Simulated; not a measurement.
# CaDyAs3: from a guess to a relaxed structure

Where does this trial cell of CaDyAs3 go when cell and atoms are let free?

Program: an electronic-structure code. Level of theory: DFT PBE, scalar-relativistic, plane waves, PAW; 4f electrons in the core of a trivalent norm-conserving potential. These are calculated values, not measurements.

## 1. The system as given

It takes space group Pm-3m (No. 221, cubic). The conventional cell has a = 4.848 Å, b = 4.848 Å, c = 4.848 Å, α = 90.00°, β = 90.00°, γ = 90.00°. Around Ca (site symmetry m-3m) lie 12 As at 3.43 Å. Dy (site symmetry m-3m) has 6 As at 2.42 Å in its first shell of neighbours. Around As (site symmetry 4/mmm) lie 2 Dy at 2.42 Å and 4 Ca at 3.43 Å.

Coordinates:

```cif
data_structure
_symmetry_space_group_name_H-M 'P 1'
_symmetry_Int_Tables_number 1
_cell_length_a 4.8485
_cell_length_b 4.8485
_cell_length_c 4.8485
_cell_angle_alpha 90.000
_cell_angle_beta 90.000
_cell_angle_gamma 90.000
_cell_volume 113.98
loop_
_atom_site_label
_atom_site_type_symbol
_atom_site_fract_x
_atom_site_fract_y
_atom_site_fract_z
_atom_site_occupancy
Ca1 Ca 0.00000 0.00000 0.00000 1
Dy1 Dy 0.50000 0.50000 0.50000 1
As1 As 0.00000 0.50000 0.50000 1
As2 As 0.50000 0.00000 0.50000 1
As3 As 0.50000 0.50000 0.00000 1
```

A structure generator made this guess: species swapped into a database cell of ScRu3C (Pm-3m, No. 221), with Ca on the Sc sites, As on the Ru sites and Dy on the C sites. Lengths come from tabulated atomic sizes and are only a guess.

## 2. A first look at the guess

input.yaml reads:

```yaml
crystal:
  lattice:
    - [4.84846917, 0.0, 0.0]
    - [0.0, 4.84846917, 0.0]
    - [0.0, 0.0, 4.84846917]
  atoms:
    - { symbol: Ca, position: [0.0, 0.0, 0.0] }
    - { symbol: Dy, position: [0.5, 0.5, 0.5] }
    - { symbol: As, position: [0.0, 0.5, 0.5] }
    - { symbol: As, position: [0.5, 0.0, 0.5] }
    - { symbol: As, position: [0.5, 0.5, 0.0] }
basis:
  ecutwfc: 630
kpoints:
  mp_grid: { grid: [4, 4, 4] }
hamiltonian:
  xc: pbe
  pseudopotentials:
    kind: paw
    paw: { Dy: "pseudopotentials/pbe/nc/lanthanide_3plus/Dy.nc.paw" }
scf:
  occupations: { method: gaussian, width: 0.1 }
  lower_state_search: "off"
output:
  forces: true
  stress: true
  eigenvalues: true
```

On the command line:

```
$ dft run input.yaml --threads 1 --pin off --max-ram 2560MiB --backend cpu --events-out ev --progress --plain --runs-dir out
```

Log, shortened:

```text
[...]
SCF converged after 9 iterations
Free energy (F): -17565.402342 eV
[...]
E sigma→0 (E₀):  -17565.384300 eV
Entropy (-TS):   -0.036084 eV (-7.217 meV/atom)
Fermi energy:    10.805745 eV
[...]
--- Forces (eV/Å), atoms counted from 1 ---
  atom   1  Ca    -0.00000000     0.00000000     0.00000000
  atom   2  Dy     0.00000000    -0.00000000     0.00000000
  atom   3  As     0.00000000     0.00000000    -0.00000000
  atom   4  As    -0.00000000    -0.00000000     0.00000000
  atom   5  As    -0.00000000    -0.00000000    -0.00000000
[...]
--- Stress (GPa, compression-positive) ---
       22.393729       0.000000       0.000000
        0.000000      22.393729       0.000000
        0.000000       0.000000      22.393729
  P = ⅓ Tr σ = 22.3937 GPa (223.937 kbar)
--- Band table (eV; the first three rows and the last of 10) ---
[...]
```

Run time: 5.3 s. Hardware: 1 thread of Arm Neoverse V2, shared host; peak memory 0.39 GiB.

Read-out: pressure 22.4 GPa, largest force 0.00 eV/Å, gap on this mesh none (metal). A cheap, loose relaxation comes first.

## 3. A loose first relaxation

Edit input.yaml of step 2 so:

```diff
@@ -27 +27,6 @@
   eigenvalues: true
+relax:
+  adjacent_minimum: "off"
+  f_tol: 0.04
+  max_steps: 70
+  cell: { stress_tol: 0.4 }
```

On the command line:

```
$ dft run input.yaml --threads 1 --pin off --max-ram 2560MiB --backend cpu --events-out ev --progress --plain --runs-dir out
```

Log:

```text
Warning: RAYON_NUM_THREADS=1 ignored (pool sized by the plan → 1); use --threads N
Dy: read from a norm-conserving record beside PAW files; such a site has no one-centre terms, and under a hybrid no exact exchange with its core (scaled_semilocal), whatever hamiltonian.pseudopotentials.frozen_core_exchange says
Engine: dft, aarch64-unknown-linux-gnu
Pseudopotentials: kind: paw
Pseudopotential: Ca, paw, valence charge 10, recommended cutoff 420 eV (normal), Ca.paw
Pseudopotential: Dy, nc, valence charge 11, recommended cutoff 625.861884 eV (normal), <dir>
Pseudopotential: As, paw, valence charge 15, recommended cutoff 420 eV (normal), As.paw
Functional definition: PBE
  parameter kappa = 0.804
  parameter beta = 0.06672455060314922
  exchange = pbe_x(kappa = kappa, mu = beta*pi^2/3)
  correlation = pbe_c(beta = beta)
Crystal: 5 atoms, lattice volume = 113.976 Å³
Basis set: ecut = 630 eV, 4067 PW (Γ), exchange–correlation on 80×80×80 points (8 copies of the dense FFT grid, shifted against one another)
Bands: 40, of which v1, the nominal top of the filled ones, is band 33 counted from 1 (32 counted from 0)
Symmetry: 48 space group operations
Space group: Pm-3m (ITA 221), of the structure as read, at distance tolerance 4.8e-5 Å
k-points: 10 of 64
Non-local potential: Ca, projectors of the file, l = 0: 3, l = 1: 2, l = 2: 2
Non-local potential: Dy, projectors of the file, l = 0: 2, l = 1: 2, l = 2: 2, l = 3: 1
Non-local potential: As, projectors of the file, l = 0: 2, l = 1: 2, l = 2: 3, l = 3: 1
PAW form: soft (Blöchl's): semilocal exchange-correlation on the pseudo side does not see the compensation charge
PAW one-centre angular grid: Ca, 110 points (default); XC on 64 Gauss nodes
PAW one-centre angular grid: As, 590 points (default); XC on 64 Gauss nodes
Initial density: superposition of atomic densities (chi_scale 0.1, normalization cell, long waves kept (reshape's long-wave potential 0.00 eV rms))
Initial wavefunctions: pseudopotential atomic-orbital guess
Functional: x = pbe(κ = 0.804, μ = 0.2195149727645171), c = pbe(β = 0.06672455060314922)
SCF iter   1: F=—  HF=-17568.149295 eV  |F-HF|=—  |Δ(HF+E_count)|=         —  Δρ=6.33e-2  dr2=1.08e1  ethr=3.10e-3  ⟨swp⟩=9.4  Hψ=1887  notcnv=0
preconditioner: auto → Resta (q_TF=auto, 2.491 Å⁻¹)  ε∞=6.1  [insulator: Δε(μ)=0.162 eV  Ē_g=6.875 eV  σ=0.100 eV  W_gap=0.64  n_scr=26 (ndim 8)  ℏωp=15.6 eV  f_vac=0.000  D(μ)=3.56/eV (n_scr^D=26)  ε∞_Penn≈6.1]
SCF iter   2: F=—  HF=-17565.670442 eV  |F-HF|=—  |Δ(HF+E_count)|=    2.48e0  Δρ=2.16e-2  dr2=7.51e-1  ethr=3.10e-3  ⟨swp⟩=3.8  Hψ=828  notcnv=0  defer=19
preconditioner: auto → Kerker (q_TF=auto, 2.491 Å⁻¹)  [metal: Δε(μ)=0.032 eV  Ē_g=7.075 eV  σ=0.100 eV  W_gap=0.18  n_scr=26 (ndim 8)  ℏωp=15.6 eV  f_vac=0.000  D(μ)=7.57/eV (n_scr^D=80)]
SCF iter   3: F=—  HF=-17565.422882 eV  |F-HF|=—  |Δ(HF+E_count)|=   2.48e-1  Δρ=9.21e-3  dr2=1.01e-1  ethr=1.14e-3  ⟨swp⟩=4.0  Hψ=714  notcnv=0  defer=18
SCF iter   4: F=—  HF=-17565.400919 eV  |F-HF|=—  |Δ(HF+E_count)|=   2.20e-2  Δρ=2.64e-3  dr2=7.85e-3  ethr=1.54e-4  ⟨swp⟩=3.1  Hψ=842  notcnv=0  defer=18
SCF iter   5: F=—  HF=-17565.401912 eV  |F-HF|=—  |Δ(HF+E_count)|=   9.94e-4  Δρ=1.02e-3  dr2=1.51e-3  ethr=1.19e-5  ⟨swp⟩=2.5  Hψ=727  notcnv=0  defer=17
SCF iter   6: F=—  HF=-17565.402286 eV  |F-HF|=—  |Δ(HF+E_count)|=   3.73e-4  Δρ=3.96e-4  dr2=3.22e-4  ethr=2.29e-6  ⟨swp⟩=2.6  Hψ=717  notcnv=0  defer=17
SCF iter   7: F=—  HF=-17565.402349 eV  |F-HF|=—  |Δ(HF+E_count)|=   6.28e-5  Δρ=1.23e-4  dr2=4.85e-5  ethr=4.88e-7  ⟨swp⟩=3.9  Hψ=826  notcnv=0  defer=17
SCF iter   8: F=—  HF=-17565.402343 eV  |F-HF|=—  |Δ(HF+E_count)|=   5.89e-6  Δρ=4.03e-5  dr2=4.58e-6  ethr=7.34e-8  ⟨swp⟩=2.2  Hψ=495  notcnv=0  defer=17
SCF iter   9: F=-17565.402342 eV  HF=-17565.402342 eV  |F-HF|=2.38e-8  |Δ(HF+E_count)|=   7.42e-7  Δρ=5.59e-6  dr2=6.24e-8  ethr=1.52e-10  ⟨swp⟩=14.4  Hψ=2472  notcnv=0
SCF 1 converged in 9 iterations: F = -17565.402342 eV  dr2 = 6.24e-8
relax step   1: F+E_penalty+E_count = -17565.40234195 eV  Δ(F+E_penalty+E_count) = +0.000e0 eV  max|allowed force component| = 1.010e-29 eV/Å  Δτ_max = 0.0000 Å  P = +22.394 GPa  Ω = 113.976 Å³  (9 SCF iters, dr2 threshold 1.00e-7 eV, accepted)
Crystal: 5 atoms, lattice volume = 131.471 Å³
Basis set: ecut = 630 eV, 4729 PW (Γ), exchange–correlation on 80×80×80 points (8 copies of the dense FFT grid, shifted against one another)
Initial density: handed on by an earlier stage of this run
Initial wavefunctions: those handed on with the density
iter 1 solved again at ethr=2.85e-4 eV; its pass at ethr=3.10e-3 eV (dr2=1.88e-1 eV) is discarded
SCF iter   1: F=—  HF=-17567.119547 eV  |F-HF|=—  |Δ(HF+E_count)|=         —  Δρ=7.61e-3  dr2=1.85e-1  ethr=2.85e-4  ⟨swp⟩=2.0  Hψ=2515  notcnv=0
preconditioner: auto → Resta (q_TF=auto, 2.432 Å⁻¹)  ε∞=5.5  [insulator: Δε(μ)=0.244 eV  Ē_g=6.863 eV  σ=0.100 eV  W_gap=0.72  n_scr=26 (ndim 8)  ℏωp=14.5 eV  f_vac=0.005  D(μ)=7.93/eV (n_scr^D=80)  ε∞_Penn≈5.5]
SCF iter   2: F=—  HF=-17567.072617 eV  |F-HF|=—  |Δ(HF+E_count)|=   4.69e-2  Δρ=3.82e-3  dr2=3.90e-2  ethr=2.81e-4  ⟨swp⟩=2.9  Hψ=572  notcnv=0
SCF iter   3: F=—  HF=-17567.062491 eV  |F-HF|=—  |Δ(HF+E_count)|=   1.01e-2  Δρ=1.26e-3  dr2=1.80e-3  ethr=5.91e-5  ⟨swp⟩=3.4  Hψ=684  notcnv=0
SCF iter   4: F=—  HF=-17567.062934 eV  |F-HF|=—  |Δ(HF+E_count)|=   4.43e-4  Δρ=3.23e-4  dr2=2.98e-4  ethr=2.73e-6  ⟨swp⟩=2.4  Hψ=734  notcnv=0
SCF iter   5: F=—  HF=-17567.062777 eV  |F-HF|=—  |Δ(HF+E_count)|=   1.57e-4  Δρ=1.69e-4  dr2=5.85e-5  ethr=4.51e-7  ⟨swp⟩=2.9  Hψ=767  notcnv=0
SCF iter   6: F=—  HF=-17567.062787 eV  |F-HF|=—  |Δ(HF+E_count)|=   9.95e-6  Δρ=1.00e-4  dr2=2.15e-5  ethr=8.86e-8  ⟨swp⟩=3.0  Hψ=811  notcnv=0
SCF iter   7: F=—  HF=-17567.062782 eV  |F-HF|=—  |Δ(HF+E_count)|=   4.47e-6  Δρ=1.80e-5  dr2=6.04e-7  ethr=3.25e-8  ⟨swp⟩=2.5  Hψ=561  notcnv=0
SCF iter   8: F=-17567.062783 eV  HF=-17567.062783 eV  |F-HF|=7.11e-9  |Δ(HF+E_count)|=   6.89e-8  Δρ=3.65e-6  dr2=3.35e-8  ethr=7.58e-10  ⟨swp⟩=9.4  Hψ=1789  notcnv=0
SCF 2 converged in 8 iterations: F = -17567.062783 eV  dr2 = 3.35e-8
relax step   2: F+E_penalty+E_count = -17567.06278256 eV  Δ(F+E_penalty+E_count) = -1.660e0 eV  max|allowed force component| = 3.155e-30 eV/Å  Δτ_max = 0.0000 Å  P = +9.300 GPa  Ω = 131.471 Å³  energy of the carried Pulay correction = -3.151e-3 eV  (8 SCF iters, dr2 threshold 5.00e-7 eV, accepted)
Crystal: 5 atoms, lattice volume = 147.498 Å³
Basis set: ecut = 630 eV, 5257 PW (Γ), exchange–correlation on 80×80×80 points (8 copies of the dense FFT grid, shifted against one another)
iter 1 solved again at ethr=2.08e-4 eV; its pass at ethr=3.10e-3 eV (dr2=1.37e-1 eV) is discarded
SCF iter   1: F=—  HF=-17567.649899 eV  |F-HF|=—  |Δ(HF+E_count)|=         —  Δρ=5.83e-3  dr2=1.36e-1  ethr=2.08e-4  ⟨swp⟩=2.0  Hψ=2301  notcnv=0
preconditioner: auto → LDOS  [metal: Δε(μ)=0.078 eV  Ē_g=6.427 eV  σ=0.100 eV  W_gap=0.41  n_scr=32 (ndim 8)  ℏωp=13.7 eV  f_vac=0.012  D(μ)=6.48/eV (n_scr^D=56)  β→1.0]
SCF iter   2: F=—  HF=-17567.610039 eV  |F-HF|=—  |Δ(HF+E_count)|=   3.99e-2  Δρ=2.86e-3  dr2=1.12e-2  ethr=2.06e-4  ⟨swp⟩=3.3  Hψ=667  notcnv=0  defer=1
preconditioner: auto → Resta (q_TF=auto, 2.386 Å⁻¹)  ε∞=5.6  [insulator: Δε(μ)=0.138 eV  Ē_g=6.371 eV  σ=0.100 eV  W_gap=0.67  n_scr=32 (ndim 8)  ℏωp=13.7 eV  f_vac=0.002  D(μ)=4.71/eV (n_scr^D=32)  ε∞_Penn≈5.6  β→0.5]
SCF iter   3: F=—  HF=-17567.607678 eV  |F-HF|=—  |Δ(HF+E_count)|=   2.36e-3  Δρ=1.07e-3  dr2=1.46e-3  ethr=1.69e-5  ⟨swp⟩=2.3  Hψ=547  notcnv=0
SCF iter   4: F=—  HF=-17567.607540 eV  |F-HF|=—  |Δ(HF+E_count)|=   1.38e-4  Δρ=1.59e-4  dr2=5.49e-5  ethr=2.21e-6  ⟨swp⟩=2.5  Hψ=773  notcnv=0
SCF iter   5: F=—  HF=-17567.607554 eV  |F-HF|=—  |Δ(HF+E_count)|=   1.36e-5  Δρ=5.66e-5  dr2=6.48e-6  ethr=8.31e-8  ⟨swp⟩=2.9  Hψ=768  notcnv=0
SCF iter   6: F=—  HF=-17567.607547 eV  |F-HF|=—  |Δ(HF+E_count)|=   6.94e-6  Δρ=1.98e-5  dr2=7.38e-7  ethr=9.82e-9  ⟨swp⟩=2.7  Hψ=755  notcnv=0
SCF iter   7: F=-17567.607547 eV  HF=-17567.607547 eV  |F-HF|=4.54e-8  |Δ(HF+E_count)|=   5.86e-7  Δρ=4.51e-6  dr2=4.06e-8  ethr=7.58e-10  ⟨swp⟩=9.2  Hψ=1724  notcnv=0
SCF 3 converged in 7 iterations: F = -17567.607547 eV  dr2 = 4.06e-8
relax step   3: F+E_penalty+E_count = -17567.60754733 eV  Δ(F+E_penalty+E_count) = -5.448e-1 eV  max|allowed force component| = 5.004e-29 eV/Å  Δτ_max = 0.0000 Å  P = +2.162 GPa  Ω = 147.498 Å³  energy of the carried Pulay correction = -5.671e-3 eV  (7 SCF iters, dr2 threshold 5.00e-7 eV, accepted)
[... 11 lines left out ...]
relax step   4: F+E_penalty+E_count = -17567.64944965 eV  Δ(F+E_penalty+E_count) = -4.190e-2 eV  max|allowed force component| = 6.153e-30 eV/Å  Δτ_max = 0.0000 Å  P = +0.310 GPa  Ω = 153.148 Å³  energy of the carried Pulay correction = -6.488e-3 eV  (6 SCF iters, dr2 threshold 5.00e-7 eV, accepted)
[... 12 lines left out ...]
relax step   5: F+E_penalty+E_count = -17567.68878088 eV  Δ(F+E_penalty+E_count) = -3.933e-2 eV  max|allowed force component| = 3.077e-30 eV/Å  Δτ_max = 0.0000 Å  P = +0.641 GPa  Ω = 153.148 Å³  stress off target by 6.41e-1 GPa  SCF on the basis re-selected at this cell (its energy is not comparable with the rows above)  (6 SCF iters)
[... 13 lines left out ...]
relax step   6: F+E_penalty+E_count = -17567.69292850 eV  Δ(F+E_penalty+E_count) = -4.148e-3 eV  max|allowed force component| = 4.523e-30 eV/Å  Δτ_max = 0.0000 Å  P = +0.066 GPa  Ω = 155.194 Å³  energy of the carried Pulay correction = -3.241e-4 eV  (6 SCF iters, dr2 threshold 5.00e-7 eV, accepted)
iter 1 solved again at ethr=1.25e-6 eV; its pass at ethr=3.10e-3 eV (dr2=8.24e-4 eV) is discarded
SCF iter   1: F=—  HF=-17567.693300 eV  |F-HF|=—  |Δ(HF+E_count)|=         —  Δρ=2.12e-5  dr2=7.73e-8  ethr=1.25e-6  ⟨swp⟩=4.1  Hψ=3283  notcnv=0
eigensolver tolerance schedule: the retry pair's looser diagonalisation over-reported the residual by 10661.06 of it (diagonalisation noise at an unbounded share of the residual, at the tolerance the schedule requests for it); recorded, not acted on — ethr = c·dr2/N_el stays at c = 1.0e-1
preconditioner: auto → Resta (q_TF=auto, 2.366 Å⁻¹)  ε∞=5.6  [insulator: Δε(μ)=0.180 eV  Ē_g=6.183 eV  σ=0.100 eV  W_gap=0.80  n_scr=32 (ndim 8)  ℏωp=13.3 eV  f_vac=0.003  D(μ)=4.25/eV (n_scr^D=26)  ε∞_Penn≈5.6]
SCF iter   2: F=—  HF=-17567.693253 eV  |F-HF|=—  |Δ(HF+E_count)|=   4.68e-5  Δρ=1.12e-5  dr2=2.47e-8  ethr=1.17e-10  ⟨swp⟩=4.3  Hψ=1044  notcnv=0
SCF iter   3: F=—  HF=-17567.693254 eV  |F-HF|=—  |Δ(HF+E_count)|=   1.16e-6  Δρ=1.20e-6  dr2=3.72e-9  ethr=3.74e-11  ⟨swp⟩=2.7  Hψ=773  notcnv=0
iter 4 did not close the SCF: its close was put off for the readings that it lacked (scf_convergence_deferred on its scf_iter line)
SCF iter   4: F=-17567.693254 eV  HF=-17567.693254 eV  |F-HF|=2.21e-9  |Δ(HF+E_count)|=   1.31e-9  Δρ=7.59e-7  dr2=8.64e-10  ethr=5.64e-12  ⟨swp⟩=3.2  Hψ=763  notcnv=0
iter 5 did not close the SCF: its close was put off for the readings that it lacked (scf_convergence_deferred on its scf_iter line)
SCF iter   5: F=-17567.693254 eV  HF=-17567.693254 eV  |F-HF|=7.28e-12  |Δ(HF+E_count)|=   2.39e-9  Δρ=2.11e-7  dr2=9.54e-11  ethr=1.31e-12  ⟨swp⟩=2.7  Hψ=764  notcnv=0
SCF iter   6: F=-17567.693254 eV  HF=-17567.693254 eV  |F-HF|=1.46e-11  |Δ(HF+E_count)|=  8.37e-11  Δρ=1.44e-7  dr2=3.83e-11  ethr=1.00e-12  ⟨swp⟩=5.4  Hψ=1643  notcnv=0
SCF 7 converged in 6 iterations: F = -17567.693254 eV  dr2 = 3.83e-11
relax step   7: F+E_penalty+E_count = -17567.69325390 eV  Δ(F+E_penalty+E_count) = -3.254e-4 eV  max|allowed force component| = 4.628e-30 eV/Å  Δτ_max = 0.0000 Å  P = +0.067 GPa  Ω = 155.194 Å³  stress off target by 6.65e-2 GPa  SCF on the basis re-selected at this cell (its energy is not comparable with the rows above)  (6 SCF iters)
basis re-selected at this cell: Δ(F+E_penalty+E_count) = -3.254e-4 eV, ΔP = +0.001 GPa vs the last step (what re-selecting the basis moved, of the pressure what is left beyond the Pulay correction that the steps carried, after the strain that the cell walked since its last selection, with what the two solves' SCF thresholds leave and, on support functions, any second-order correction that the steps lacked; it is no measure of the basis error at this ecutwfc). This SCF's stress stands 6.65e-2 GPa from its target on what of the cell is left free (relax.cell.stress_tol is 4.00e-1 GPa) and its largest allowed force component is 4.63e-30 eV/Å (relax.f_tol is 4.00e-2 eV/Å): within both
SCF converged after 6 iterations
Free energy (F): -17567.693254 eV
Harris-Foulkes:  -17567.693254 eV  (|F-HF|=1.46e-11)
Internal energy: -17567.672006 eV  (E = F + TS)
E sigma→0 (E₀):  -17567.682630 eV
Entropy (-TS):   -0.021248 eV (-4.250 meV/atom)
Fermi energy:    6.859096 eV
--- Per-component energies (eV) ---
  E_band       = -1142.290167
  E_kinetic    = 871.670163
  E_local      = -7794.343091  (includes V_loc(G=0)·N_el)
  E_nonlocal   = -1926.413885
  E_hartree    = 3839.304341
  E_xc         = -671.034859
  E_vxc        = -607.355751  (∫ρ·V_xc dr)
  E_paw        = -6361.258587  (= ΣΔE_a)
  E_vpaw       = 635.543653  (= ΣTr[D̂ρ^β])
  E_aug_tail   = -0.000019  (compensation charges beyond the density's cutoff)
  E_ewald      = -5525.596069
  E_smearing   = -0.021248  (= −TS)
  E_closure    = 0.000000  (closes the sum)
  Σ components = -17567.693254   (vs F -17567.693254, Δ=0.00e0)
--- Forces (eV/Å), atoms counted from 1 ---
  atom   1  Ca    -0.00000000     0.00000000    -0.00000000
  atom   2  Dy     0.00000000     0.00000000    -0.00000000
  atom   3  As     0.00000000     0.00000000    -0.00000000
  atom   4  As    -0.00000000    -0.00000000     0.00000000
  atom   5  As    -0.00000000    -0.00000000    -0.00000000
  max |Σ_I F_I| component: 8.41e-30 eV/Å
--- Stress (GPa, compression-positive) ---
        0.066524       0.000000       0.000000
        0.000000       0.066524      -0.000000
        0.000000      -0.000000       0.066524
  P = ⅓ Tr σ = 0.0665 GPa (0.665 kbar)
--- Band table (eV; the first three rows and the last of 10) ---
  k-point 0: bands = ["-39.3815", "-35.9465", "-28.3644", "-28.3644", "-28.3644", "-28.3627", "-28.3627", "-28.3610", "-28.2803", "-28.2803", "-28.2803", "-28.2765", "-28.2765", "-28.2765", "-28.2683", "-28.2683", "-28.2649", "-16.8726", "-16.8726", "-16.8726", "-15.4099", "-15.4099", "-15.4099", "-4.0871", "-2.8898", "-2.8898", "4.6272", "4.6272", "4.6272", "6.6412", "6.6412", "6.6412", "7.8279", "7.8279", "7.8279", "7.8442", "8.2964", "8.2964", "8.2964", "8.6852"]
  k-point 1: bands = ["-39.3811", "-35.9465", "-28.3644", "-28.3644", "-28.3644", "-28.3627", "-28.3625", "-28.3612", "-28.2803", "-28.2798", "-28.2798", "-28.2770", "-28.2770", "-28.2765", "-28.2694", "-28.2683", "-28.2657", "-16.8733", "-16.8725", "-16.8725", "-15.4190", "-15.4092", "-15.4092", "-3.8988", "-2.8751", "-2.8419", "4.2780", "4.7387", "4.7387", "5.9288", "5.9288", "6.0582", "6.1161", "7.5609", "7.5609", "8.4775", "8.8743", "9.0109", "9.3948", "9.3948"]
  k-point 2: bands = ["-39.3808", "-35.9465", "-28.3644", "-28.3644", "-28.3644", "-28.3627", "-28.3621", "-28.3616", "-28.2803", "-28.2784", "-28.2784", "-28.2784", "-28.2784", "-28.2765", "-28.2710", "-28.2683", "-28.2660", "-16.8741", "-16.8724", "-16.8724", "-15.4280", "-15.4084", "-15.4084", "-3.6989", "-2.8602", "-2.7865", "4.1913", "4.7580", "5.0962", "5.0962", "5.1870", "5.1870", "5.7577", "7.4802", "7.4802", "8.8446", "9.1322", "9.3604", "9.9352", "10.0520"]
  k-point 9: bands = ["-39.3795", "-35.9465", "-28.3650", "-28.3641", "-28.3641", "-28.3621", "-28.3621", "-28.3621", "-28.2793", "-28.2793", "-28.2793", "-28.2780", "-28.2780", "-28.2780", "-28.2706", "-28.2706", "-28.2706", "-16.8737", "-16.8737", "-16.8737", "-15.4245", "-15.4245", "-15.4245", "-2.6845", "-2.6845", "-2.6845", "2.9218", "3.6053", "3.6053", "3.6053", "4.8299", "4.8299", "7.8392", "8.0653", "8.0653", "8.0653", "9.2210", "9.2210", "9.2210", "9.5244"]
--- Relaxed structure (5 steps of the walk, 5 accepted, 2 SCFs on fresh bases) ---
  F+E_penalty+E_count = -17567.69325390 eV   max|allowed force component| = 4.628e-30 eV/Å   (the final SCF, on the basis selected at the relaxed cell)
  cell:  # Å, volume = 155.1943 Å³
    - [5.373929421101122, 2.3492332967473466e-33, 1.2839532962581587e-34]
    - [3.376395933753873e-33, 5.373929421101122, 8.345696425678021e-34]
    - [3.851859888774473e-34, 9.62964972193618e-34, 5.373929421101122]
  atoms:
    - { symbol: Ca, position: [-1.0220251132396598e-35, -7.034180942244974e-37, 3.930865820108074e-37] }
    - { symbol: Dy, position: [0.5, 0.5, 0.5] }
    - { symbol: As, position: [7.572088896474859e-36, 0.5, 0.5] }
    - { symbol: As, position: [0.5, -2.7722948416958065e-36, 0.5] }
    - { symbol: As, position: [0.5, 0.5, 1.8619890728008041e-37] }
```

Wall time 42 s (1 thread of Arm Neoverse V2, shared host); peak memory 0.46 GiB.

Relaxation path:

```
step  E - E(step 1) (eV/cell)  largest force component (eV/Å)  pressure (GPa)  volume (Å³)
   1                   0.0000                          0.0000           22.39       113.98
   2                  -1.6604                          0.0000            9.30       131.47
   3                  -2.2052                          0.0000            2.16       147.50
   4                  -2.2471                          0.0000            0.31       153.15
   5                  -2.2864                          0.0000            0.64       153.15
   6                  -2.2906                          0.0000            0.07       155.19
   7                  -2.2909                          0.0000            0.07       155.19
```

Step 1 is the start. Steps 5, 7 each repeat the geometry before them on a plane-wave basis chosen anew, so the energy can jump there without any move.

|  | before | after | change |
| --- | --- | --- | --- |
| a (Å) | 4.848 | 5.374 | +10.8 % |
| b (Å) | 4.848 | 5.374 | +10.8 % |
| c (Å) | 4.848 | 5.374 | +10.8 % |
| volume (Å³/atom) | 22.80 | 31.04 | +36.2 % |
| shortest distance (Å) | 2.424 | 2.687 | +10.8 % |
| space group (0.01 Å) | Pm-3m | Pm-3m | same |

Forces and stress were held to the start's 48 operations: a distortion of lower symmetry was not tested.

[end of part 1 of 2]
